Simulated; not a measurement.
# Rh: substituted relatives

What happens to the structure of Rh under Rh → Ir; Rh → Pd? Each swap replaces an element on all its sites; cell and atoms are relaxed again.

Computed with an electronic-structure code (DFT PBEsol, scalar-relativistic, plane waves, PAW, unless a step's input says otherwise).

3 further runs of the same task are left out: 3 set aside as unsound or not needed.

**1. The structure to begin with**

It takes space group P6_3/mmc (No. 194, hexagonal). The conventional cell has a = 2.689 Å, b = 2.689 Å, c = 4.329 Å, α = 90.00°, β = 90.00°, γ = 120.00°. Rh (site symmetry -6m2) is surrounded by 12 Rh at 2.66 to 2.69 Å.

Coordinates:

```
CELL_PARAMETERS angstrom
2.68874 0.00000 0.00000
-1.34437 2.32851 0.00000
0.00000 0.00000 4.32902
ATOMIC_POSITIONS crystal
Rh 0.66667 0.33333 0.75000
Rh 0.33333 0.66667 0.25000
```

It goes back to an entry of the Materials Project, which need not be the stable form.

It is the result of an earlier relaxation at this level (volume 13.55 Å³/atom; gap on the mesh: none (metal)).

**2. The substitution Rh → Ir**

Ir starts from the relaxed positions of Rh, with all lengths scaled by 0.995, a guess from tabulated radii.

**3. Quick check of gap, pressure and forces (Ir)**

input.yaml reads:

```yaml
crystal:
  lattice:
    - [2.6758481807, 0.0, 0.0]
    - [-1.3379240904, 2.3173525012, 0.0]
    - [0.0, 0.0, 4.3082699749]
  atoms:
    - { symbol: Ir, position: [0.6666666667, 0.3333333333, 0.75] }
    - { symbol: Ir, position: [0.3333333333, 0.6666666667, 0.25] }
basis:
  ecutwfc: 420
kpoints:
  mp_grid: { grid: [6, 6, 4] }
hamiltonian:
  xc: pbesol
scf:
  occupations: { method: gaussian, width: 0.1 }
output:
  forces: true
  stress: true
  eigenvalues: true
```

Run with:

```sh
> dft run input.yaml --threads 1 --pin off --max-ram 2560MiB --backend cpu --events-out ev --progress --plain --runs-dir out
```

What it wrote, cut to the lines that bear on the results:

```text
[...]
SCF converged after 6 iterations
Free energy (F): -23597.794251 eV
[...]
E sigma→0 (E₀):  -23597.789944 eV
Entropy (-TS):   -0.008614 eV (-4.307 meV/atom)
Fermi energy:    27.496379 eV
[...]
--- Forces (eV/Å), atoms counted from 1 ---
  atom   1  Ir    -0.00000000    -0.00000000     0.00000000
  atom   2  Ir     0.00000000     0.00000000     0.00000000
[...]
--- Stress (GPa, compression-positive) ---
       25.078028      -0.000000       0.000000
        0.000000      25.078028       0.000000
        0.000000       0.000000      22.328015
  P = ⅓ Tr σ = 24.1614 GPa (241.614 kbar)
--- Band table (eV; the first three rows and the last of 21) ---
  k-point 0: bands = ["-65.4903", "-65.3976", "-22.9200", "-22.0076", "-22.0076", "-21.9137", "-21.8606", "-21.8606", "15.7640", "18.8474", "23.4221", "23.4752", "23.4752", "24.2290", "24.2290", "24.9849", "24.9849", "26.7325", "27.9767", "27.9767", "35.3981"]
[...]
```

It took 0.84 s on 1 thread of Intel Xeon at 2.70GHz, shared host; peak memory 0.29 GiB.

From the probe: pressure 24.2 GPa, largest force 0.00 eV/Å, gap on this mesh none (metal). With stress or forces this large, a rough relaxation on a coarse mesh goes ahead of the careful one.

**4. A loose first relaxation (Ir)**

Edit input.yaml of step 3 so:

```diff
@@ -11,3 +11,3 @@
 kpoints:
-  mp_grid: { grid: [6, 6, 4] }
+  mp_grid: { grid: [12, 12, 6] }
 hamiltonian:
@@ -20 +20,6 @@
   eigenvalues: true
+relax:
+  adjacent_minimum: "off"
+  f_tol: 0.05
+  max_steps: 60
+  cell: { stress_tol: 0.5 }
```

Run with:

```sh
> dft run input.yaml --threads 1 --pin off --max-ram 2560MiB --backend cpu --events-out ev --progress --plain --runs-dir out
```

What it wrote:

```text
Warning: RAYON_NUM_THREADS=1 ignored (pool sized by the plan → 1); use --threads N
Engine: dft, x86_64-unknown-linux-gnu
Pseudopotentials: kind: paw
Pseudopotential: Ir, paw, valence charge 17, recommended cutoff 420 eV (normal), Ir.paw
Functional definition: PBEsol
  exchange = pbesol_x
  correlation = pbesol_c
Crystal: 2 atoms, lattice volume = 26.715 Å³
Basis set: ecut = 420 eV, 537 PW (Γ), exchange–correlation on 36×36×60 points (8 copies of the dense FFT grid, shifted against one another)
Bands: 21, of which v1, the nominal top of the filled ones, is band 17 counted from 1 (16 counted from 0)
Symmetry: 24 space group operations
Space group: P63/mmc (ITA 194), of the structure as read, at distance tolerance 3.0e-5 Å
k-points: 76 of 864
Non-local potential: Ir, projectors of the file, l = 0: 3, l = 1: 2, l = 2: 2, l = 3: 1
PAW form: soft (Blöchl's): semilocal exchange-correlation on the pseudo side does not see the compensation charge
PAW frozen core: Ir, regenerated for the run's functional, and the local potential with it (the file was generated under x = pbe(κ = 0.804, μ = 0.2195149727645171), c = pbe(β = 0.06672455060314922))
PAW one-centre angular grid: Ir, 590 points (default); XC on 64 Gauss nodes
Initial density: superposition of atomic densities (neutral atoms: chi_scale 0, normalization atom), corrected by the library's trained network
Initial wavefunctions: pseudopotential atomic-orbital guess
Functional: x = pbesol(κ = 0.804, μ = 0.12345679012345678), c = pbesol(β = 0.046)
SCF iter   1: F=—  HF=-23597.815935 eV  |F-HF|=—  |Δ(HF+E_count)|=         —  Δρ=1.17e-2  dr2=1.58e-2  ethr=1.77e-3  ⟨swp⟩=4.8  Hψ=6314  notcnv=0
preconditioner: auto → none  [metal: Δε(μ)=0.034 eV  Ē_g=8.694 eV  σ=0.100 eV  W_gap=0.19  n_scr=8 (ndim 8)  ℏωp=30.5 eV  f_vac=0.000  D(μ)=2.21/eV (n_scr^D=22)  sad-step TF]
SCF iter   2: F=—  HF=-23597.815133 eV  |F-HF|=—  |Δ(HF+E_count)|=   8.02e-4  Δρ=6.57e-3  dr2=4.99e-3  ethr=4.66e-5  ⟨swp⟩=1.6  Hψ=2508  notcnv=0
SCF iter   3: F=—  HF=-23597.814601 eV  |F-HF|=—  |Δ(HF+E_count)|=   5.32e-4  Δρ=3.35e-4  dr2=1.46e-5  ethr=1.47e-5  ⟨swp⟩=2.0  Hψ=2212  notcnv=0
SCF iter   4: F=—  HF=-23597.814623 eV  |F-HF|=—  |Δ(HF+E_count)|=   2.23e-5  Δρ=6.21e-5  dr2=7.37e-7  ethr=4.30e-8  ⟨swp⟩=2.2  Hψ=2444  notcnv=0
iter 5 did not close the SCF: its close was put off for the readings that it lacked (scf_convergence_deferred on its scf_iter line)
SCF iter   5: F=-23597.814623 eV  HF=-23597.814623 eV  |F-HF|=2.03e-9  |Δ(HF+E_count)|=   2.13e-7  Δρ=8.00e-6  dr2=5.77e-9  ethr=2.17e-9  ⟨swp⟩=2.4  Hψ=2661  notcnv=0
SCF iter   6: F=-23597.814623 eV  HF=-23597.814623 eV  |F-HF|=1.53e-10  |Δ(HF+E_count)|=   1.11e-9  Δρ=1.50e-6  dr2=2.60e-10  ethr=1.70e-11  ⟨swp⟩=2.2  Hψ=5423  notcnv=0
SCF 1 converged in 6 iterations: F = -23597.814623 eV  dr2 = 2.60e-10
relax step   1: F+E_penalty+E_count = -23597.81462310 eV  Δ(F+E_penalty+E_count) = +0.000e0 eV  max|allowed force component| = 6.014e-17 eV/Å  Δτ_max = 0.0000 Å  P = +24.154 GPa  Ω = 26.715 Å³  (6 SCF iters, dr2 threshold 1.00e-7 eV, accepted)
Crystal: 2 atoms, lattice volume = 29.990 Å³
Basis set: ecut = 420 eV, 591 PW (Γ), exchange–correlation on 36×36×60 points (8 copies of the dense FFT grid, shifted against one another)
Initial density: handed on by an earlier stage of this run
Initial wavefunctions: those handed on with the density
iter 1 solved again at ethr=1.75e-5 eV; its pass at ethr=3.10e-3 eV (dr2=5.93e-3 eV) is discarded
SCF iter   1: F=—  HF=-23597.808973 eV  |F-HF|=—  |Δ(HF+E_count)|=         —  Δρ=5.90e-3  dr2=5.98e-3  ethr=1.75e-5  ⟨swp⟩=2.3  Hψ=9471  notcnv=0
preconditioner: auto → Kerker (q_TF=auto, 2.786 Å⁻¹)  [metal: Δε(μ)=0.027 eV  Ē_g=7.514 eV  σ=0.100 eV  W_gap=0.15  n_scr=10 (ndim 8)  ℏωp=28.8 eV  f_vac=0.000  D(μ)=2.75/eV (n_scr^D=34)]
SCF iter   2: F=—  HF=-23597.808611 eV  |F-HF|=—  |Δ(HF+E_count)|=   3.61e-4  Δρ=3.34e-3  dr2=1.76e-3  ethr=1.75e-5  ⟨swp⟩=1.0  Hψ=1596  notcnv=0
SCF iter   3: F=—  HF=-23597.808451 eV  |F-HF|=—  |Δ(HF+E_count)|=   1.60e-4  Δρ=3.86e-4  dr2=3.30e-5  ethr=5.18e-6  ⟨swp⟩=2.4  Hψ=2163  notcnv=0
SCF iter   4: F=—  HF=-23597.808454 eV  |F-HF|=—  |Δ(HF+E_count)|=   2.51e-6  Δρ=9.62e-5  dr2=2.08e-6  ethr=9.70e-8  ⟨swp⟩=2.3  Hψ=2178  notcnv=0
iter 5 did not close the SCF: its close was put off for the readings that it lacked (scf_convergence_deferred on its scf_iter line)
SCF iter   5: F=-23597.808453 eV  HF=-23597.808453 eV  |F-HF|=4.85e-8  |Δ(HF+E_count)|=   3.43e-7  Δρ=1.73e-5  dr2=9.27e-8  ethr=6.12e-9  ⟨swp⟩=2.1  Hψ=2306  notcnv=0
SCF iter   6: F=-23597.808453 eV  HF=-23597.808453 eV  |F-HF|=2.22e-9  |Δ(HF+E_count)|=   2.33e-8  Δρ=3.79e-6  dr2=4.14e-9  ethr=2.73e-10  ⟨swp⟩=2.2  Hψ=5333  notcnv=0
SCF 2 converged in 6 iterations: F = -23597.808453 eV  dr2 = 4.14e-9
relax step   2: F+E_penalty+E_count = -23597.80845334 eV  Δ(F+E_penalty+E_count) = +6.170e-3 eV  max|allowed force component| = 5.089e-17 eV/Å  Δτ_max = 0.0000 Å  P = -19.969 GPa  Ω = 29.990 Å³  energy of the carried Pulay correction = -1.578e-3 eV  (6 SCF iters, dr2 threshold 2.00e-7 eV, rejected (line search))
Crystal: 2 atoms, lattice volume = 28.147 Å³
Basis set: ecut = 420 eV, 549 PW (Γ), exchange–correlation on 36×36×60 points (8 copies of the dense FFT grid, shifted against one another)
iter 1 solved again at ethr=5.61e-6 eV; its pass at ethr=3.10e-3 eV (dr2=1.91e-3 eV) is discarded
SCF iter   1: F=—  HF=-23597.925974 eV  |F-HF|=—  |Δ(HF+E_count)|=         —  Δρ=3.29e-3  dr2=1.92e-3  ethr=5.61e-6  ⟨swp⟩=2.1  Hψ=9300  notcnv=0
preconditioner: auto → none  [metal: Δε(μ)=0.031 eV  Ē_g=8.151 eV  σ=0.100 eV  W_gap=0.17  n_scr=8 (ndim 8)  ℏωp=29.7 eV  f_vac=0.000  D(μ)=2.53/eV (n_scr^D=34)]
SCF iter   2: F=—  HF=-23597.925619 eV  |F-HF|=—  |Δ(HF+E_count)|=   3.55e-4  Δρ=1.32e-3  dr2=1.66e-4  ethr=5.61e-6  ⟨swp⟩=2.0  Hψ=2249  notcnv=0
SCF iter   3: F=—  HF=-23597.925644 eV  |F-HF|=—  |Δ(HF+E_count)|=   2.55e-5  Δρ=2.99e-4  dr2=8.82e-6  ethr=4.89e-7  ⟨swp⟩=1.5  Hψ=1972  notcnv=0
SCF iter   4: F=—  HF=-23597.925668 eV  |F-HF|=—  |Δ(HF+E_count)|=   2.40e-5  Δρ=2.20e-5  dr2=4.82e-8  ethr=2.59e-8  ⟨swp⟩=2.5  Hψ=2296  notcnv=0
SCF iter   5: F=—  HF=-23597.925667 eV  |F-HF|=—  |Δ(HF+E_count)|=   8.67e-7  Δρ=2.76e-6  dr2=6.68e-10  ethr=1.42e-10  ⟨swp⟩=2.4  Hψ=2768  notcnv=0
SCF iter   6: F=-23597.925667 eV  HF=-23597.925667 eV  |F-HF|=1.46e-11  |Δ(HF+E_count)|=  2.44e-10  Δρ=3.99e-7  dr2=2.53e-11  ethr=1.97e-12  ⟨swp⟩=2.0  Hψ=5506  notcnv=0
SCF 3 converged in 6 iterations: F = -23597.925667 eV  dr2 = 2.53e-11
relax step   3: F+E_penalty+E_count = -23597.92566721 eV  Δ(F+E_penalty+E_count) = -1.110e-1 eV  max|allowed force component| = 8.789e-17 eV/Å  Δτ_max = 0.0000 Å  P = +1.025 GPa  Ω = 28.147 Å³  energy of the carried Pulay correction = -7.144e-4 eV  (6 SCF iters, accepted)
Crystal: 2 atoms, lattice volume = 28.215 Å³
iter 1 solved again at ethr=6.53e-8 eV; its pass at ethr=3.10e-3 eV (dr2=2.22e-5 eV) is discarded
SCF iter   1: F=—  HF=-23597.926341 eV  |F-HF|=—  |Δ(HF+E_count)|=         —  Δρ=4.43e-4  dr2=1.52e-5  ethr=6.53e-8  ⟨swp⟩=3.1  Hψ=8525  notcnv=0
preconditioner: auto → none  [metal: Δε(μ)=0.013 eV  Ē_g=8.111 eV  σ=0.100 eV  W_gap=0.07  n_scr=8 (ndim 8)  ℏωp=29.7 eV  f_vac=0.000  D(μ)=2.52/eV (n_scr^D=34)]
SCF iter   2: F=—  HF=-23597.926353 eV  |F-HF|=—  |Δ(HF+E_count)|=   1.16e-5  Δρ=2.01e-4  dr2=2.61e-6  ethr=4.47e-8  ⟨swp⟩=1.0  Hψ=1596  notcnv=0
iter 3 did not close the SCF: its close was put off for the readings that it lacked (scf_convergence_deferred on its scf_iter line)
SCF iter   3: F=-23597.926352 eV  HF=-23597.926352 eV  |F-HF|=2.74e-8  |Δ(HF+E_count)|=   5.54e-7  Δρ=1.72e-5  dr2=4.45e-8  ethr=7.68e-9  ⟨swp⟩=1.0  Hψ=1617  notcnv=0
iter 4 did not close the SCF: its close was put off for the readings that it lacked (scf_convergence_deferred on its scf_iter line)
SCF iter   4: F=-23597.926352 eV  HF=-23597.926352 eV  |F-HF|=1.89e-10  |Δ(HF+E_count)|=   1.06e-8  Δρ=3.18e-6  dr2=6.24e-10  ethr=1.31e-10  ⟨swp⟩=2.4  Hψ=2689  notcnv=0
iter 5 did not close the SCF: its close was put off for the readings that it lacked (scf_convergence_deferred on its scf_iter line)
SCF iter   5: F=-23597.926352 eV  HF=-23597.926352 eV  |F-HF|=1.09e-11  |Δ(HF+E_count)|=  2.55e-10  Δρ=4.94e-7  dr2=1.77e-11  ethr=1.83e-12  ⟨swp⟩=1.8  Hψ=2234  notcnv=0
SCF iter   6: F=-23597.926352 eV  HF=-23597.926352 eV  |F-HF|=1.82e-11  |Δ(HF+E_count)|=  3.64e-12  Δρ=4.62e-8  dr2=3.21e-13  ethr=1.00e-12  ⟨swp⟩=1.0  Hψ=3496  notcnv=0
SCF 4 converged in 6 iterations: F = -23597.926352 eV  dr2 = 3.21e-13
relax step   4: F+E_penalty+E_count = -23597.92635210 eV  Δ(F+E_penalty+E_count) = -6.849e-4 eV  max|allowed force component| = 1.064e-16 eV/Å  Δτ_max = 0.0000 Å  P = +0.073 GPa  Ω = 28.215 Å³  energy of the carried Pulay correction = -7.490e-4 eV  (6 SCF iters, dr2 threshold 2.00e-7 eV, accepted)
Crystal: 2 atoms, lattice volume = 28.224 Å³
iter 1 solved again at ethr=1.52e-8 eV; its pass at ethr=3.10e-3 eV (dr2=5.16e-6 eV) is discarded
SCF iter   1: F=—  HF=-23597.926407 eV  |F-HF|=—  |Δ(HF+E_count)|=         —  Δρ=2.13e-4  dr2=3.24e-6  ethr=1.52e-8  ⟨swp⟩=3.1  Hψ=8291  notcnv=0
preconditioner: auto → none  [metal: Δε(μ)=0.016 eV  Ē_g=8.107 eV  σ=0.100 eV  W_gap=0.09  n_scr=8 (ndim 8)  ℏωp=29.7 eV  f_vac=0.000  D(μ)=2.49/eV (n_scr^D=34)]
SCF iter   2: F=—  HF=-23597.926421 eV  |F-HF|=—  |Δ(HF+E_count)|=   1.43e-5  Δρ=9.76e-5  dr2=6.00e-7  ethr=9.53e-9  ⟨swp⟩=1.1  Hψ=1602  notcnv=0
iter 3 did not close the SCF: its close was put off for the readings that it lacked (scf_convergence_deferred on its scf_iter line)
SCF iter   3: F=-23597.926421 eV  HF=-23597.926421 eV  |F-HF|=8.59e-10  |Δ(HF+E_count)|=   1.56e-7  Δρ=5.24e-6  dr2=2.39e-9  ethr=1.76e-9  ⟨swp⟩=1.0  Hψ=1618  notcnv=0
iter 4 did not close the SCF: its close was put off for the readings that it lacked (scf_convergence_deferred on its scf_iter line)
SCF iter   4: F=-23597.926421 eV  HF=-23597.926421 eV  |F-HF|=2.55e-11  |Δ(HF+E_count)|=  2.73e-10  Δρ=1.02e-6  dr2=9.81e-11  ethr=7.04e-12  ⟨swp⟩=2.2  Hψ=2695  notcnv=0
iter 5 did not close the SCF: its close was put off for the readings that it lacked (scf_convergence_deferred on its scf_iter line)
SCF iter   5: F=-23597.926421 eV  HF=-23597.926421 eV  |F-HF|=3.64e-12  |Δ(HF+E_count)|=  3.64e-12  Δρ=2.06e-7  dr2=3.24e-12  ethr=1.00e-12  ⟨swp⟩=1.0  Hψ=1610  notcnv=0
SCF iter   6: F=-23597.926421 eV  HF=-23597.926421 eV  |F-HF|=7.28e-12  |Δ(HF+E_count)|=  7.28e-12  Δρ=3.33e-8  dr2=1.75e-13  ethr=1.00e-12  ⟨swp⟩=1.0  Hψ=3496  notcnv=0
SCF 5 converged in 6 iterations: F = -23597.926421 eV  dr2 = 1.75e-13
relax step   5: F+E_penalty+E_count = -23597.92642090 eV  Δ(F+E_penalty+E_count) = -6.880e-5 eV  max|allowed force component| = 4.626e-17 eV/Å  Δτ_max = 0.0000 Å  P = -0.052 GPa  Ω = 28.224 Å³  energy of the carried Pulay correction = -7.541e-4 eV  (6 SCF iters, dr2 threshold 2.00e-7 eV, accepted)
Basis set: ecut = 420 eV, 549 PW (Γ), exchange–correlation on 40×40×60 points (8 copies of the dense FFT grid, shifted against one another)
Initial wavefunctions: pseudopotential atomic-orbital guess (no wavefunctions were taken with the density)
iter 1 solved again at ethr=1.43e-8 eV; its pass at ethr=3.10e-3 eV (dr2=4.87e-6 eV) is discarded
SCF iter   1: F=—  HF=-23597.926901 eV  |F-HF|=—  |Δ(HF+E_count)|=         —  Δρ=4.17e-4  dr2=1.78e-6  ethr=1.43e-8  ⟨swp⟩=3.2  Hψ=10776  notcnv=0
SCF iter   2: F=—  HF=-23597.926934 eV  |F-HF|=—  |Δ(HF+E_count)|=   3.32e-5  Δρ=2.07e-4  dr2=3.92e-7  ethr=5.22e-9  ⟨swp⟩=1.0  Hψ=1599  notcnv=0
SCF iter   3: F=—  HF=-23597.926938 eV  |F-HF|=—  |Δ(HF+E_count)|=   4.17e-6  Δρ=1.28e-5  dr2=7.58e-9  ethr=1.15e-9  ⟨swp⟩=1.1  Hψ=1699  notcnv=0
iter 4 did not close the SCF: its close was put off for the readings that it lacked (scf_convergence_deferred on its scf_iter line)
SCF iter   4: F=-23597.926938 eV  HF=-23597.926938 eV  |F-HF|=4.91e-10  |Δ(HF+E_count)|=   1.28e-8  Δρ=2.66e-6  dr2=2.07e-10  ethr=2.23e-11  ⟨swp⟩=2.1  Hψ=2887  notcnv=0
iter 5 did not close the SCF: its close was put off for the readings that it lacked (scf_convergence_deferred on its scf_iter line)
SCF iter   5: F=-23597.926938 eV  HF=-23597.926938 eV  |F-HF|=3.64e-12  |Δ(HF+E_count)|=  4.91e-10  Δρ=2.50e-7  dr2=2.57e-12  ethr=1.00e-12  ⟨swp⟩=1.1  Hψ=1644  notcnv=0
SCF iter   6: F=-23597.926938 eV  HF=-23597.926938 eV  |F-HF|=3.64e-12  |Δ(HF+E_count)|=  3.64e-12  Δρ=4.40e-8  dr2=1.06e-13  ethr=1.00e-12  ⟨swp⟩=1.0  Hψ=3502  notcnv=0
SCF 6 converged in 6 iterations: F = -23597.926938 eV  dr2 = 1.06e-13
relax step   6: F+E_penalty+E_count = -23597.92693830 eV  Δ(F+E_penalty+E_count) = -5.174e-4 eV  max|allowed force component| = 3.701e-17 eV/Å  Δτ_max = 0.0000 Å  P = -0.092 GPa  Ω = 28.224 Å³  stress off target by 1.09e-1 GPa  SCF on the basis re-selected at this cell (its energy is not comparable with the rows above)  (6 SCF iters)
basis re-selected at this cell: Δ(F+E_penalty+E_count) = -5.174e-4 eV, ΔP = -0.040 GPa vs the last step (what re-selecting the basis moved, of the pressure what is left beyond the Pulay correction that the steps carried, after the strain that the cell walked since its last selection, with what the two solves' SCF thresholds leave and, on support functions, any second-order correction that the steps lacked; it is no measure of the basis error at this ecutwfc). The dense FFT grid was sized anew with the basis: this SCF ran on 20×20×30 points, the steps before it on 18×18×30, so part of this shift can come from that change (see relax.cell in the input reference). This SCF's stress stands 1.09e-1 GPa from its target on what of the cell is left free (relax.cell.stress_tol is 5.00e-1 GPa) and its largest allowed force component is 3.70e-17 eV/Å (relax.f_tol is 5.00e-2 eV/Å): within both
SCF converged after 6 iterations
Free energy (F): -23597.926938 eV
Harris-Foulkes:  -23597.926938 eV  (|F-HF|=3.64e-12)
Internal energy: -23597.914494 eV  (E = F + TS)
E sigma→0 (E₀):  -23597.920716 eV
Entropy (-TS):   -0.012445 eV (-6.222 meV/atom)
Fermi energy:    25.864170 eV
--- Per-component energies (eV) ---
  E_band       = -167.973039
  E_kinetic    = 1246.928124
  E_local      = -2127.570830  (includes V_loc(G=0)·N_el)
  E_nonlocal   = 151.666058
  E_hartree    = 814.846769
  E_xc         = -533.205200
  E_vxc        = -599.663708  (∫ρ·V_xc dr)
  E_paw        = -18177.471000  (= ΣΔE_a)
  E_vpaw       = -469.026334  (= ΣTr[D̂ρ^β])
  E_aug_tail   = 0.000104  (compensation charges beyond the density's cutoff)
  E_ewald      = -4973.639088
  E_core_change = 0.530570  (= ΣΔE_core)
  E_smearing   = -0.012445  (= −TS)
  E_closure    = 0.000000  (closes the sum)
  Σ components = -23597.926938   (vs F -23597.926938, Δ=0.00e0)
--- Forces (eV/Å), atoms counted from 1 ---
  atom   1  Ir    -0.00000000     0.00000000     0.00000000
  atom   2  Ir     0.00000000     0.00000000     0.00000000
  max |Σ_I F_I| component: 0.00e0 eV/Å
--- Stress (GPa, compression-positive) ---
       -0.109290       0.000000       0.000000
        0.000000      -0.109290       0.000000
        0.000000       0.000000      -0.058753
  P = ⅓ Tr σ = -0.0924 GPa (-0.924 kbar)
--- Band table (eV; the first three rows and the last of 76) ---
  k-point 0: bands = ["-67.1487", "-67.0818", "-24.4015", "-23.7074", "-23.7074", "-23.6019", "-23.5946", "-23.5946", "14.5257", "17.5755", "21.7994", "21.9679", "21.9679", "22.6192", "22.6192", "23.5098", "23.5098", "24.8950", "26.1429", "26.1429", "32.8462"]
  k-point 1: bands = ["-67.1442", "-67.0863", "-24.3500", "-23.6999", "-23.6999", "-23.6576", "-23.6023", "-23.6023", "14.8355", "17.5845", "21.6612", "21.8570", "21.8570", "22.4682", "22.4682", "23.8616", "23.8616", "23.8644", "26.1227", "26.1227", "34.3307"]
  k-point 2: bands = ["-67.1320", "-67.0986", "-24.2079", "-23.8083", "-23.6793", "-23.6793", "-23.6230", "-23.6230", "15.6844", "17.4439", "21.3737", "21.7623", "21.7623", "22.1440", "22.1440", "22.1987", "24.6129", "24.6129", "25.9221", "25.9221", "37.3917"]
  k-point 75: bands = ["-67.0652", "-67.0652", "-24.2379", "-24.2379", "-24.0779", "-24.0779", "-23.7524", "-23.7524", "19.4788", "19.4788", "20.3242", "20.3242", "21.6375", "21.6375", "23.3981", "23.3981", "26.1867", "26.1867", "33.0419", "33.0419", "33.6575"]
--- Relaxed structure (5 steps of the walk, 4 accepted, 1 SCFs on fresh bases) ---
  F+E_penalty+E_count = -23597.92693830 eV   max|allowed force component| = 3.701e-17 eV/Å   (the final SCF, on the basis selected at the relaxed cell)
  cell:  # Å, volume = 28.2243 Å³
    - [2.7125251755680737, 2.9263125097333876e-11, 0.0]
    - [-1.3562625878093795, 2.3491157104321645, 0.0]
    - [0.0, 0.0, 4.429402322761465]
  atoms:
    - { symbol: Ir, position: [0.6666666666666666, 0.33333333333333337, 0.75] }
    - { symbol: Ir, position: [0.3333333333333333, 0.6666666666666667, 0.24999999999999997] }
```

It took 16 s on 1 thread of Intel Xeon at 2.70GHz, shared host; peak memory 0.36 GiB.

Step by step:

```csv
step,E - E(step 1) (eV/cell),largest force component (eV/Å),pressure (GPa),volume (Å³)
1,0.0000,0.0000,24.15,26.72
2,0.0062,0.0000,-19.97,29.99
3,-0.1110,0.0000,1.03,28.15
4,-0.1117,0.0000,0.07,28.22
5,-0.1118,0.0000,-0.05,28.22
6,-0.1123,0.0000,-0.09,28.22
```

Step 1 is the start. Step 6 repeats the geometry before it on a plane-wave basis chosen anew for that cell, so its energy need not be comparable with the rows above. Step 2 was tried and not accepted.

|  | before | after | change |
| --- | --- | --- | --- |
| a (Å) | 2.676 | 2.713 | +1.4 % |
| b (Å) | 2.676 | 2.713 | +1.4 % |
| c (Å) | 4.308 | 4.429 | +2.8 % |
| volume (Å³/atom) | 13.36 | 14.11 | +5.6 % |
| shortest distance (Å) | 2.651 | 2.712 | +2.3 % |
| space group (0.01 Å) | P6_3/mmc | P6_3/mmc | same |

Forces and stress were held to the start's 24 operations: a distortion of lower symmetry was not tested.

(Part 1 of 3 ends here.)
